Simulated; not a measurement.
# In4Te3: one candidate structure, part 2 of 2

Aim: relax In4Te3 from this start, structure listed in a database for this formula (Pnnm, No. 58), and see where it ends.

DFT PBE, scalar-relativistic, plane waves, PAW. The steps go on from the part before.

### 4 Results

This closing draws on all 2 parts. Changes of volume or cell count from the first structure of part 1.

Formation energies count from the elements, computed with the same settings in runs not shown here.

```
                          quantity                                                                        value
                              cell  a = 13.036 Å, b = 16.108 Å, c = 4.513 Å, α = 90.00°, β = 90.00°, γ = 90.00°
                       space group                                                                Pnnm (No. 58)
                            volume                                                                33.84 Å³/atom
                   gap on the mesh                                                                      0.15 eV
formation energy from the elements                                                               -0.286 eV/atom
```

In words: The space group stayed Pnnm, and from the first guess the volume went from 33.18 to 33.84 Å³/atom. With -0.29 eV/atom it lies under the elements, which doesn't yet make it stable against other compounds of them. These runs have no spin-orbit coupling; with Te it would split and shift bands.

Wall time of the runs with 28 atoms in the input: PBE single point, 23 s; PBE cell relaxation, 20 min. They ran on 4 threads of AMD EPYC 7R13 (Zen 3). Launch command: `dft run input.yaml --threads 4 --pin off --max-ram 10240MiB --backend cpu --events-out ev --progress --plain --runs-dir out`. The times give a sense of scale, and aren't a controlled comparison. The hosts were shared, so the times are rough. The program was a development build.
